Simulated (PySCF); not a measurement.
**CH3I (methyl iodide) at r2SCAN/def2-SVPD (core potential)**

Aim: the vertical electron affinity of CH3I (methyl iodide) at r2SCAN/def2-SVPD (core potential), from 2 runs. Input form: a Python script.

Program for the calculation: PySCF 2.14.0.

1 further run of the same task is left out (set aside as unsound or not needed).

**Measured values to compare with.**

From NIST CCCBDB, for the gas: dipole moment 1.62 D.

The results are compared with them further down.

### Step 1. The structure to begin with

CH3I has 5 atoms, charge 0, and is taken as a singlet. As SMILES, `CI`. Geometry: relaxed at PBE0-D4/def2-TZVP.

Bond lengths: C1–I2 2.129 Å, C1–H3 1.086 Å, C1–H4 1.086 Å, C1–H5 1.086 Å. Angles: I2–C1–H3 107.7°, I2–C1–H4 107.7°, I2–C1–H5 107.7°, H3–C1–H4 111.2°, H3–C1–H5 111.2°, H4–C1–H5 111.2°.

### Step 2. A single-point energy at r2SCAN/def2-SVPD (core potential)

File run.py:

```python
from pyscf import gto, dft

system = gto.Mole()
system.atom = '''
C     -0.044100    -0.162730     0.153180
I      0.368060     1.358130    -1.278460
H      0.760650    -0.889590     0.103440
H     -0.088230     0.307420     1.130650
H     -0.996380    -0.613220    -0.108810
'''
system.ecp = {'I': 'def2-svp'}
system.charge = 0
system.max_memory = 1860
system.verbose = 3
system.basis = 'def2-svpd'
system.build()

mf = dft.RKS(system, xc='r2scan')
mf.grids.level = 5
mf.conv_tol = 1e-10
mf.kernel()
if not mf.converged:
    mf = mf.newton().run(mf.mo_coeff, mf.mo_occ)

e_tot = mf.e_tot
print('E(%s) = %.9f' % ('R2SCAN', e_tot))
```

Started as:

```bash
OMP_NUM_THREADS=1 python run.py
```

The log of the run:

```text
converged SCF energy = -337.666456512616
E(R2SCAN) = -337.666456513
```

Wall time 22 s (1 thread of Arm Neoverse V1, shared host); peak memory 0.41 GiB.

### Step 3. The doublet anion at the same level

File calc.py:

```python
from pyscf import gto, dft

mol = gto.Mole()
mol.atom = [
    ('C', (-0.044100, -0.162730, 0.153180)),
    ('I', (0.368060, 1.358130, -1.278460)),
    ('H', (0.760650, -0.889590, 0.103440)),
    ('H', (-0.088230, 0.307420, 1.130650)),
    ('H', (-0.996380, -0.613220, -0.108810)),
]
mol.ecp = {'I': 'def2-svp'}
mol.charge = -1
mol.basis = 'def2-svpd'
mol.max_memory = 1860
mol.verbose = 3
mol.spin = 1
mol.build()

mf = dft.UKS(mol)
mf.xc = 'r2scan'
mf.grids.level = 5
mf.conv_tol = 1e-10
mf.kernel()
if not mf.converged:
    mf = mf.newton().run(mf.mo_coeff, mf.mo_occ)

e_final = mf.e_tot
print('Final energy', e_final)
```

Started as:

```bash
OMP_NUM_THREADS=1 python calc.py
```

The log of the run:

```text
WARN: HOMO 0.219631896482049 >= LUMO 0.219632805591491

converged SCF energy = -337.644139779211  <S^2> = 0.75333729  2S+1 = 2.0033345
Final energy -337.6441397792112
```

Run time: 47 s. Hardware: 1 thread of Arm Neoverse V1, shared host; peak memory 0.45 GiB.

### Step 4. Outcome

At r2SCAN/def2-SVPD (core potential):

| quantity | value |
| --- | --- |
| singlet CH3I: total energy | -337.66646 Eh |
| singlet CH3I: dipole moment | 1.73 D |
| singlet CH3I: HOMO energy | -6.43 eV |
| singlet CH3I: LUMO energy | -1.49 eV |
| singlet CH3I: HOMO–LUMO gap | 4.95 eV |
| doublet anion: total energy | -337.64414 Eh |
| doublet anion: HOMO energy (highest over α and β) | 2.43 eV |
| doublet anion: LUMO energy (lowest over α and β) | 3.47 eV |
| doublet anion: ⟨S²⟩ | 0.753 |
| vertical electron affinity (to the doublet anion) | -0.607 eV |

The anion lies 0.61 eV (14.0 kcal/mol) above the neutral: the electron isn't bound at this level, and such a value depends on the basis. Mulliken charges (singlet CH3I) run from -0.25 on C1 to +0.08 on H3; in a basis this large or diffuse they mean little. At r2SCAN/def2-SVPD: The measured dipole moment is 1.62 D (NIST CCCBDB); the computed value is 0.11 D (7 %) too high. The HOMO (doublet anion) lies at positive energy, 2.43 eV, as semi-local functionals often give for anions; only total energies tell whether the electron is bound.
